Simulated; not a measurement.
# C2H8BCl2N: one molecule under many settings

How do the results and run time of C2H8BCl2N respond when the settings are drawn wide?

Method: the settings change from run to run; program: unnamed code, Gaussian basis.

### Step 1. The molecule

The geometry comes from an earlier relaxation with PBE0-D4 in a triple-zeta def2 set; it is a stationary point, not always the lowest conformer.

SMILES `C[NH2+][B-](C)(Cl)Cl`, 14 atoms, charge 0, spin multiplicity 1.

Atoms are counted from 1 here; the program's logs count them from 0.

Bond lengths: C1–N2 1.475 Å, C1–H7 1.087 Å, C1–H8 1.087 Å, C1–H9 1.090 Å, N2–B3 1.626 Å, N2–H10 1.018 Å, N2–H11 1.018 Å, B3–C4 1.589 Å, B3–Cl5 1.853 Å, B3–Cl6 1.853 Å, C4–H12 1.096 Å, C4–H13 1.092 Å, C4–H14 1.096 Å. Angles: N2–C1–H7 108.2°, N2–C1–H8 108.2°, N2–C1–H9 110.4°, H7–C1–H8 109.1°, H7–C1–H9 110.5°, H8–C1–H9 110.5°, C1–N2–B3 117.8°, C1–N2–H10 109.7°, C1–N2–H11 109.7°, B3–N2–H10 106.0°, B3–N2–H11 106.0°, H10–N2–H11 106.9°, N2–B3–C4 108.0°, N2–B3–Cl5 104.9°, N2–B3–Cl6 104.9°, C4–B3–Cl5 112.9°, C4–B3–Cl6 112.9°, Cl5–B3–Cl6 112.5° and more.

### Step 2. BLYP/cc-pVTZ

This run has D4 dispersion.

File in.yaml:

```yaml
crystal:
  periodic: [false, false, false]
  atoms:
    - {symbol: C, position_ang: [0.748932, 1.290382, -1.293223]}
    - {symbol: N, position_ang: [0.355453, 0.000732, -0.694425]}
    - {symbol: B, position_ang: [-0.383169, 0.031123, 0.753553]}
    - {symbol: C, position_ang: [-0.699585, -1.467973, 1.174910]}
    - {symbol: Cl, position_ang: [0.825643, 0.858529, 1.889067]}
    - {symbol: Cl, position_ang: [-1.913269, 1.042807, 0.487908]}
    - {symbol: H, position_ang: [-0.146053, 1.896620, -1.411702]}
    - {symbol: H, position_ang: [1.428551, 1.789930, -0.606836]}
    - {symbol: H, position_ang: [1.230950, 1.129737, -2.257520]}
    - {symbol: H, position_ang: [-0.277250, -0.491132, -1.322180]}
    - {symbol: H, position_ang: [1.176754, -0.589477, -0.578511]}
    - {symbol: H, position_ang: [-1.370928, -1.966655, 0.466793]}
    - {symbol: H, position_ang: [-1.197461, -1.481011, 2.146326]}
    - {symbol: H, position_ang: [0.208634, -2.072912, 1.274940]}
basis:
  gaussian: {orbitals: cc-pVTZ}
hamiltonian: {xc: {name: BLYP}, dispersion: d4}
output: {forces: true}
```

Launch:

```bash
> dft run in.yaml --threads 4 --pin off --events-out ev --progress --plain --max-ram 11315MiB
```

The program printed:

```text
Functional definition: BLYP
  name "BLYP"
  cite "Becke, Phys. Rev. A 38, 3098 (1988) doi:10.1103/PhysRevA.38.3098"
  cite "Lee, Yang & Parr, Phys. Rev. B 37, 785 (1988) doi:10.1103/PhysRevB.37.785"
  parameter beta = 0.0042
  parameter a = 0.04918
  parameter b = 0.132
  parameter c = 0.2533
  parameter d = 0.349
  exchange = b88_x(beta = beta)
  correlation = lyp_c(a = a, b = b, c = c, d = d)
1741 factors; their error is unknown
mean field evaluation 1: about -29402.4514 eV, gradient 8.8e1 eV
mean field evaluation 2: about -29371.2284 eV, gradient 1.4e2 eV
mean field evaluation 4: about -29419.1696 eV, gradient 1.2e1 eV
mean field evaluation 8: about -29419.5271 eV, gradient 2.0e-1 eV
mean field evaluation 16: about -29419.4810 eV, gradient 6.6e-3 eV
mean field -29419.48100316 eV, -1081.1459856255 hartree, gradient 2.0e-5 eV, S^2 0.000000; 0 other end points of the search recorded, 0 dependent functions left out
the calculation of the forces begins
reference -29419.48140279 eV, -1081.1460003119 hartree; 33, 33 occupied and 267, 267 virtual orbitals, 1741 factors
Total energy: -29420.31744539 eV, -1081.1767243107 hartree
Atom 0 at     0.748932     1.290382    -1.293223 Å, force     0.173333     0.500974    -0.272619 eV/Å
Atom 1 at     0.355453     0.000732    -0.694425 Å, force    -0.071540    -0.281772     0.102689 eV/Å
Atom 2 at    -0.383169     0.031123     0.753553 Å, force    -0.057907    -0.219685     0.084450 eV/Å
Atom 3 at    -0.699585    -1.467973     1.174910 Å, force    -0.019416    -0.066497     0.029232 eV/Å
Atom 4 at     0.825643     0.858529     1.889067 Å, force     0.358022     0.229298     0.371717 eV/Å
Atom 5 at    -1.913269     1.042807     0.487908 Å, force    -0.483443     0.285982    -0.058743 eV/Å
Atom 6 at    -0.146053     1.896620    -1.411702 Å, force    -0.088386     0.081732    -0.029058 eV/Å
Atom 7 at     1.428551     1.789930    -0.606836 Å, force     0.083375     0.070074     0.058793 eV/Å
Atom 8 at     1.230950     1.129737    -2.257520 Å, force     0.067980    -0.002536    -0.133297 eV/Å
Atom 9 at    -0.277250    -0.491132    -1.322180 Å, force    -0.172653    -0.170731    -0.211162 eV/Å
Atom 10 at     1.176754    -0.589477    -0.578511 Å, force     0.252478    -0.199474     0.006276 eV/Å
Atom 11 at    -1.370928    -1.966655     0.466793 Å, force    -0.088624    -0.092425    -0.091216 eV/Å
Atom 12 at    -1.197461    -1.481011     2.146326 Å, force    -0.068430    -0.028897     0.129911 eV/Å
Atom 13 at     0.208634    -2.072912     1.274940 Å, force     0.115210    -0.106042     0.013027 eV/Å
Dipole moment:     0.520716    -0.350551    -1.063999 e Å
```

It took 4.1 s on 4 threads of Arm Neoverse V2, shared host; peak memory 0.51 GiB.

Largest force 0.596 eV/Å, dipole 5.93 D.

### Step 3. CCSD/6-31G

Set apart from the defaults: charge -1, multiplicity 2, finite nuclei.

Edit in.yaml of step 2 so:

```diff
@@ -18,4 +18,6 @@
 basis:
-  gaussian: {orbitals: cc-pVTZ}
-hamiltonian: {xc: {name: BLYP}, dispersion: d4}
-output: {forces: true}
+  gaussian: {orbitals: 6-31G, nuclear_model: gaussian}
+total_charge: -1
+magnetization: {spin_polarized: true, initial_magnetization: 1}
+hamiltonian: {xc: {name: HF}}
+correlation: {method: ccsd}
```

The command is unchanged.

The program printed:

```text
Functional definition: HF
  name "HF"
  cite "Fock, Z. Phys. 61, 126 (1930) doi:10.1007/BF01340294"
  parent pbe
  exchange = exact_x
  correlation = 0
1048 factors; integrals over basis functions are off by at most 1.9e-4 eV
mean field evaluation 1: about -29340.8073 eV, gradient 1.9e1 eV
mean field evaluation 2: about -29340.8069 eV, gradient 1.9e1 eV
mean field evaluation 4: about -29343.7222 eV, gradient 2.3e0 eV
mean field evaluation 8: about -29343.8407 eV, gradient 2.5e-3 eV
mean field evaluation 16: about -29343.7252 eV, gradient 2.3e0 eV
mean field evaluation 32: about -29343.8400 eV, gradient 3.2e-5 eV
mean field evaluation 64: about -29341.4271 eV, gradient 3.9e0 eV
mean field evaluation 96: about -29341.6614 eV, gradient 1.6e0 eV
mean field evaluation 128: about -29340.6836 eV, gradient 9.8e-1 eV
mean field -29343.83995062 eV, -1078.3662282160 hartree, gradient 2.5e-6 eV, S^2 0.755966; 6 other end points of the search recorded, 0 dependent functions left out
determinant -29343.83995062 eV, -1078.3662282160 hartree, with singles and doubles -29357.66234553 eV, -1078.8741918598 hartree
determinant -29342.44084168 eV, -1078.3148119108 hartree, with singles and doubles -29356.21471448 eV, -1078.8209924000 hartree
determinant -29341.64604270 eV, -1078.2856035870 hartree, with singles and doubles -29355.57172685 eV, -1078.7973630406 hartree
determinant -29340.69450565 eV, -1078.2506352457 hartree, with singles and doubles -29354.44110563 eV, -1078.7558134772 hartree
14 core orbitals not correlated: weight in the atoms' cores, before any rotation towards them, 1.000 or more for the frozen orbitals, at most 0.000 for the correlated occupied ones
reference -29343.83995062 eV, -1078.3662282160 hartree; 20, 19 occupied and 44, 45 virtual orbitals, 1048 factors
second order -12.34725120 eV of doubles, -0.00000000 eV of singles
cycle   1  -13.82164547 eV  change    7.5e-4 eV  update   8.9e-4
cycle   2  -13.82114226 eV  change    5.0e-4 eV  update   5.8e-4
cycle   3  -13.82073828 eV  change    4.0e-4 eV  update   2.8e-4
cycle   4  -13.82081237 eV  change   -7.4e-5 eV  update   1.1e-4
cycle   5  -13.82101177 eV  change   -2.0e-4 eV  update   3.3e-5
cycle   6  -13.82108151 eV  change   -7.0e-5 eV  update   1.5e-5
cycle   7  -13.82106971 eV  change    1.2e-5 eV  update   7.5e-6
Total energy: -29357.66102033 eV, -1078.8741431597 hartree
```

Run time: 15 s. Hardware: 4 threads of Arm Neoverse V2, shared host; peak memory 0.54 GiB.

⟨S²⟩ 0.756, T1 0.012.

### Step 4. CAM-B3LYP/aug-cc-pVTZ

Set apart from the defaults: atoms shaken by 0.15 Å, density fitting with cc-pVTZ-jkfit, D3(BJ) with three-body dispersion, high accuracy.

File in.yaml:

```yaml
crystal:
  periodic: [false, false, false]
  atoms:
    - {symbol: C, position_ang: [0.398766, 1.382567, -1.357855]}
    - {symbol: N, position_ang: [0.506057, 0.252061, -0.531243]}
    - {symbol: B, position_ang: [-0.321794, -0.202578, 0.629302]}
    - {symbol: C, position_ang: [-0.716452, -1.468615, 1.145895]}
    - {symbol: Cl, position_ang: [1.030850, 1.070160, 1.826170]}
    - {symbol: Cl, position_ang: [-1.940088, 1.118897, 0.644216]}
    - {symbol: H, position_ang: [-0.029896, 2.099540, -1.385061]}
    - {symbol: H, position_ang: [1.281194, 1.736266, -0.685966]}
    - {symbol: H, position_ang: [0.996177, 1.161826, -2.414215]}
    - {symbol: H, position_ang: [0.100672, -0.548691, -1.367251]}
    - {symbol: H, position_ang: [1.144627, -0.452597, -0.825628]}
    - {symbol: H, position_ang: [-1.365752, -1.885530, 0.461080]}
    - {symbol: H, position_ang: [-1.015228, -1.350412, 2.064274]}
    - {symbol: H, position_ang: [0.356418, -2.160248, 1.145883]}
basis:
  gaussian: {orbitals: aug-cc-pVTZ, fitting: {mean_field: cc-pVTZ-jkfit}}
hamiltonian: {xc: {name: CAM-B3LYP}, dispersion: d3bjatm}
accuracy: high
output: {forces: true}
```

Launched as before.

The program printed:

```text
Functional definition: CAM-B3LYP
  name "CAM-B3LYP"
  cite "Yanai, Tew & Handy, Chem. Phys. Lett. 393, 51 (2004) doi:10.1016/j.cplett.2004.06.011"
  cite "Iikura, Tsuneda, Yanai & Hirao, J. Chem. Phys. 115, 3540 (2001) doi:10.1063/1.1383587"
  cite "Becke, Phys. Rev. A 38, 3098 (1988) doi:10.1103/PhysRevA.38.3098"
  cite "Lee, Yang & Parr, Phys. Rev. B 37, 785 (1988) doi:10.1103/PhysRevB.37.785"
  cite "Vosko, Wilk & Nusair, Can. J. Phys. 58, 1200 (1980) doi:10.1139/p80-159"
  parameter alpha = 0.19
  parameter beta = 0.46
  parameter omega = 0.33/bohr
  parameter ac = 0.81
  # Exact exchange under (alpha + beta erf(omega r))/r, Becke's under what is left of 1/r.
  exchange = (1 - alpha - beta)*b88_x + beta*b88_x_sr(omega) + alpha*exact_x + beta*exact_x_lr(omega)
  correlation = (1 - ac)*vwn5_c + ac*lyp_c
798 factors; integrals over basis functions are off by at most 6.9e-1 eV
798 factors; integrals over basis functions are off by at most 4.2e-3 eV
mean field evaluation 1: about -29401.4687 eV, gradient 7.0e1 eV
mean field evaluation 2: about -29401.9136 eV, gradient 6.8e1 eV
mean field evaluation 4: about -29412.1572 eV, gradient 3.7e0 eV
mean field evaluation 8: about -29412.1858 eV, gradient 2.0e-1 eV
mean field evaluation 16: about -29412.1859 eV, gradient 5.0e-5 eV
mean field -29412.18585847 eV, -1080.8778940030 hartree, gradient 9.8e-8 eV, S^2 0.000000; 0 other end points of the search recorded, 0 dependent functions left out
the calculation of the forces begins
reference -29412.18588309 eV, -1080.8778949080 hartree; 33, 33 occupied and 435, 435 virtual orbitals, 798 factors
Total energy: -29412.49762803 eV, -1080.8893513231 hartree
Atom 0 at     0.398766     1.382567    -1.357855 Å, force    18.074183   -12.192469    -1.094578 eV/Å
Atom 1 at     0.506057     0.252061    -0.531243 Å, force    -6.030268    -8.050574    -4.654428 eV/Å
Atom 2 at    -0.321794    -0.202578     0.629302 Å, force    -0.036028     8.149007     1.321430 eV/Å
Atom 3 at    -0.716452    -1.468615     1.145895 Å, force     6.141645    -4.555282    -3.119749 eV/Å
Atom 4 at     1.030850     1.070160     1.826170 Å, force    -0.552319    -1.009602     0.097915 eV/Å
Atom 5 at    -1.940088     1.118897     0.644216 Å, force     1.188655    -1.374186    -0.344657 eV/Å
Atom 6 at    -0.029896     2.099540    -1.385061 Å, force   -11.851210    14.334474     0.081299 eV/Å
Atom 7 at     1.281194     1.736266    -0.685966 Å, force    -0.379845     1.892066    -1.927072 eV/Å
Atom 8 at     0.996177     1.161826    -2.414215 Å, force    -1.980309     0.562864     2.662813 eV/Å
Atom 9 at     0.100672    -0.548691    -1.367251 Å, force    -1.382342     1.374741     1.788048 eV/Å
Atom 10 at     1.144627    -0.452597    -0.825628 Å, force     3.467231     0.563401     1.029472 eV/Å
Atom 11 at    -1.365752    -1.885530     0.461080 Å, force    -1.713180    -1.343764    -0.946508 eV/Å
Atom 12 at    -1.015228    -1.350412     2.064274 Å, force    -1.922255     0.140406     4.918095 eV/Å
Atom 13 at     0.356418    -2.160248     1.145883 Å, force    -3.023958     1.508917     0.187920 eV/Å
Dipole moment:     0.463244    -0.802905    -1.372810 e Å
```

Run time: 27 s. Hardware: 4 threads of Arm Neoverse V2, shared host; peak memory 2.5 GiB.

Largest force 21.830 eV/Å, dipole 7.96 D.

### Step 5. wB97X/aug-pcseg-2

File in.yaml:

```yaml
crystal:
  periodic: [false, false, false]
  atoms:
    - {symbol: C, position_ang: [0.748932, 1.290382, -1.293223]}
    - {symbol: N, position_ang: [0.355453, 0.000732, -0.694425]}
    - {symbol: B, position_ang: [-0.383169, 0.031123, 0.753553]}
    - {symbol: C, position_ang: [-0.699585, -1.467973, 1.174910]}
    - {symbol: Cl, position_ang: [0.825643, 0.858529, 1.889067]}
    - {symbol: Cl, position_ang: [-1.913269, 1.042807, 0.487908]}
    - {symbol: H, position_ang: [-0.146053, 1.896620, -1.411702]}
    - {symbol: H, position_ang: [1.428551, 1.789930, -0.606836]}
    - {symbol: H, position_ang: [1.230950, 1.129737, -2.257520]}
    - {symbol: H, position_ang: [-0.277250, -0.491132, -1.322180]}
    - {symbol: H, position_ang: [1.176754, -0.589477, -0.578511]}
    - {symbol: H, position_ang: [-1.370928, -1.966655, 0.466793]}
    - {symbol: H, position_ang: [-1.197461, -1.481011, 2.146326]}
    - {symbol: H, position_ang: [0.208634, -2.072912, 1.274940]}
basis:
  gaussian: {orbitals: aug-pcseg-2}
hamiltonian: {xc: {name: wB97X}}
output: {forces: true}
```

Same command.

The program printed:

```text
Functional definition: wB97X
  name "wB97X"
  cite "Chai & Head-Gordon, J. Chem. Phys. 128, 084106 (2008) doi:10.1063/1.2834918"
  cite "Becke, J. Chem. Phys. 107, 8554 (1997) doi:10.1063/1.475007"
  parameter omega = 0.3/bohr
  parameter cx = 0.157706
  parameter cx1 = 0.726479
  parameter cx2 = 1.04760
  parameter cx3 = -5.70635
  parameter cx4 = 13.2794
  parameter css1 = -4.33879
  parameter css2 = 18.2308
  parameter css3 = -31.7430
  parameter css4 = 17.2901
  parameter cos1 = 2.37031
  parameter cos2 = -11.3995
  parameter cos3 = 6.58405
  parameter cos4 = -3.78132
  # The coefficients of nought are those of the uniform gas.
  exchange = spin_sum(e_x_unif_sr(omega)*poly(b97_u_x, 1 - cx, cx1, cx2, cx3, cx4)) + cx*exact_x_sr(omega)
      + exact_x_lr(omega)
  correlation = spin_sum(e_c_pw_same_spin*poly(b97_u_same, 1, css1, css2, css3, css4))
      + integral(e_c_pw_opposite_spin*poly(b97_u_opposite, 1, cos1, cos2, cos3, cos4))
1940 factors; their error is unknown
808 factors; integrals over basis functions are off by at most 1.9e-5 eV
mean field evaluation 1: about -29415.1756 eV, gradient 5.3e1 eV
mean field evaluation 2: about -29418.3519 eV, gradient 3.9e1 eV
mean field evaluation 4: about -29421.4508 eV, gradient 2.1e0 eV
mean field evaluation 8: about -29421.4685 eV, gradient 1.1e-1 eV
mean field evaluation 16: about -29421.5167 eV, gradient 4.8e-4 eV
mean field -29421.51671285 eV, -1081.2207965769 hartree, gradient 4.5e-5 eV, S^2 0.000000; 0 other end points of the search recorded, 0 dependent functions left out
the calculation of the forces begins
reference -29421.51665048 eV, -1081.2207942850 hartree; 33, 33 occupied and 435, 435 virtual orbitals, 1940 factors
Total energy: -29421.51665048 eV, -1081.2207942850 hartree
Atom 0 at     0.748932     1.290382    -1.293223 Å, force     0.042117     0.127455    -0.065508 eV/Å
Atom 1 at     0.355453     0.000732    -0.694425 Å, force     0.031421    -0.195027    -0.087127 eV/Å
Atom 2 at    -0.383169     0.031123     0.753553 Å, force    -0.007620    -0.020775     0.012265 eV/Å
Atom 3 at    -0.699585    -1.467973     1.174910 Å, force    -0.040882    -0.155205     0.059536 eV/Å
Atom 4 at     0.825643     0.858529     1.889067 Å, force     0.042309     0.038738     0.066130 eV/Å
Atom 5 at    -1.913269     1.042807     0.487908 Å, force    -0.073827     0.046597     0.006740 eV/Å
Atom 6 at    -0.146053     1.896620    -1.411702 Å, force     0.060418    -0.023100    -0.011173 eV/Å
Atom 7 at     1.428551     1.789930    -0.606836 Å, force    -0.028573    -0.017105    -0.056634 eV/Å
Atom 8 at     1.230950     1.129737    -2.257520 Å, force    -0.033355     0.013943     0.067148 eV/Å
Atom 9 at    -0.277250    -0.491132    -1.322180 Å, force     0.074296     0.047636     0.058615 eV/Å
Atom 10 at     1.176754    -0.589477    -0.578511 Å, force    -0.085297     0.058450    -0.023001 eV/Å
Atom 11 at    -1.370928    -1.966655     0.466793 Å, force     0.043647     0.035242     0.041142 eV/Å
Atom 12 at    -1.197461    -1.481011     2.146326 Å, force     0.030172     0.001206    -0.058860 eV/Å
Atom 13 at     0.208634    -2.072912     1.274940 Å, force    -0.054827     0.041944    -0.009273 eV/Å
Dipole moment:     0.534512    -0.384466    -1.095421 e Å
```

It took 39 s on 4 threads of Arm Neoverse V2, shared host; peak memory 3.7 GiB.

Largest force 0.216 eV/Å, dipole 6.14 D.

### Step 6. B3LYP/STO-3G

Set apart from the defaults: relativity set to none, high accuracy, the search for lower states set to light.

Edit in.yaml of step 5 so:

```diff
@@ -18,4 +18,6 @@
 basis:
-  gaussian: {orbitals: aug-pcseg-2}
-hamiltonian: {xc: {name: wB97X}}
+  gaussian: {orbitals: STO-3G}
+hamiltonian: {xc: {name: B3LYP}, pseudopotentials: {relativity: none}}
+accuracy: high
+scf: {lower_state_search: light}
 output: {forces: true}
```

Same command.

The program printed:

```text
Functional definition: B3LYP
  name "B3LYP"
  cite "Stephens, Devlin, Chabalowski & Frisch, J. Phys. Chem. 98, 11623 (1994) doi:10.1021/j100096a001"
  cite "Becke, Phys. Rev. A 38, 3098 (1988) doi:10.1103/PhysRevA.38.3098"
  cite "Lee, Yang & Parr, Phys. Rev. B 37, 785 (1988) doi:10.1103/PhysRevB.37.785"
  cite "Vosko, Wilk & Nusair, Can. J. Phys. 58, 1200 (1980) doi:10.1139/p80-159"
  parameter a0 = 0.2
  parameter ax = 0.72
  parameter ac = 0.81
  exchange = (1 - a0 - ax)*slater_x + ax*b88_x + a0*exact_x
  correlation = (1 - ac)*vwn_rpa_c + ac*lyp_c
1023 factors; integrals over basis functions are off by at most 9.4e-9 eV
mean field evaluation 1: about -29091.3558 eV, gradient 2.1e1 eV
mean field evaluation 2: about -29091.6837 eV, gradient 2.2e1 eV
mean field evaluation 4: about -29093.2093 eV, gradient 6.1e-1 eV
mean field evaluation 8: about -29093.1820 eV, gradient 2.2e-2 eV
mean field evaluation 16: about -29093.1820 eV, gradient 2.0e-8 eV
mean field -29093.18197923 eV, -1069.1547176698 hartree, gradient 2.0e-8 eV, S^2 0.000000; 0 other end points of the search recorded, 0 dependent functions left out
the calculation of the forces begins
reference -29093.18201927 eV, -1069.1547191411 hartree; 33, 33 occupied and 13, 13 virtual orbitals, 1023 factors
Total energy: -29093.18201927 eV, -1069.1547191411 hartree
Atom 0 at     0.748932     1.290382    -1.293223 Å, force     0.422735     1.237794    -0.662903 eV/Å
Atom 1 at     0.355453     0.000732    -0.694425 Å, force    -0.623824     0.168493     1.242044 eV/Å
Atom 2 at    -0.383169     0.031123     0.753553 Å, force    -0.305790     0.242325     0.629829 eV/Å
Atom 3 at    -0.699585    -1.467973     1.174910 Å, force     0.006490    -0.299653    -0.052068 eV/Å
Atom 4 at     0.825643     0.858529     1.889067 Å, force     0.495544     0.237870     0.301986 eV/Å
Atom 5 at    -1.913269     1.042807     0.487908 Å, force    -0.505760     0.305278    -0.210296 eV/Å
Atom 6 at    -0.146053     1.896620    -1.411702 Å, force    -0.564101     0.332912    -0.042535 eV/Å
Atom 7 at     1.428551     1.789930    -0.606836 Å, force     0.396975     0.267824     0.448813 eV/Å
Atom 8 at     1.230950     1.129737    -2.257520 Å, force     0.253512    -0.097032    -0.508751 eV/Å
Atom 9 at    -0.277250    -0.491132    -1.322180 Å, force    -1.117035    -0.959951    -1.314433 eV/Å
Atom 10 at     1.176754    -0.589477    -0.578511 Å, force     1.606791    -1.144193     0.078742 eV/Å
Atom 11 at    -1.370928    -1.966655     0.466793 Å, force    -0.086061    -0.139031    -0.133936 eV/Å
Atom 12 at    -1.197461    -1.481011     2.146326 Å, force    -0.122767     0.001734     0.240145 eV/Å
Atom 13 at     0.208634    -2.072912     1.274940 Å, force     0.143291    -0.154372    -0.016637 eV/Å
Dipole moment:     0.644541    -0.486125    -1.323918 e Å
```

Wall time 2.2 s (4 threads of Arm Neoverse V2, shared host).

Largest force 1.974 eV/Å, dipole 7.45 D.

### Step 7. SVWN5/cc-pVTZ

This run has unrestricted orbitals, a point charge of 1.00 e beside it, relativity set to scalar.

Edit in.yaml of step 6 so:

```diff
@@ -18,6 +18,4 @@
 basis:
-  gaussian: {orbitals: STO-3G}
-hamiltonian: {xc: {name: B3LYP}, pseudopotentials: {relativity: none}}
-accuracy: high
-scf: {lower_state_search: light}
-output: {forces: true}
+  gaussian: {orbitals: cc-pVTZ, point_charges: [{charge: 1.00, position_ang: [4.066, 0.345, -0.004]}]}
+magnetization: {spin_polarized: true, initial_magnetization: 0}
+hamiltonian: {xc: {name: SVWN5}, pseudopotentials: {relativity: scalar}}
```

Same command.

The program printed:

```text
Functional definition: SVWN5
  name "SVWN5"
  cite "Dirac, Proc. Camb. Phil. Soc. 26, 376 (1930) doi:10.1017/S0305004100016108"
  cite "Slater, Phys. Rev. 81, 385 (1951) doi:10.1103/PhysRev.81.385"
  cite "Vosko, Wilk & Nusair, Can. J. Phys. 58, 1200 (1980) doi:10.1139/p80-159"
  exchange = slater_x
  correlation = vwn5_c
1741 factors; their error is unknown
mean field evaluation 1: about -29353.0245 eV, gradient 6.3e1 eV
mean field evaluation 2: about -29320.1642 eV, gradient 9.9e1 eV
mean field evaluation 4: about -29369.9975 eV, gradient 9.0e0 eV
mean field evaluation 8: about -29370.3586 eV, gradient 1.5e-1 eV
mean field evaluation 16: about -29370.3149 eV, gradient 5.6e-4 eV
mean field -29370.31490388 eV, -1079.3391648029 hartree, gradient 2.0e-5 eV, S^2 0.000000; 0 other end points of the search recorded, 0 dependent functions left out
reference -29370.31494473 eV, -1079.3391663044 hartree; 33, 33 occupied and 267, 267 virtual orbitals, 1741 factors
Total energy: -29370.31494473 eV, -1079.3391663044 hartree
Relativity: scalar
```

Run time: 3.5 s. Hardware: 4 threads of Arm Neoverse V2, shared host; peak memory 0.58 GiB.

⟨S²⟩ 0.000.

(Continued in part 2 of 2.)
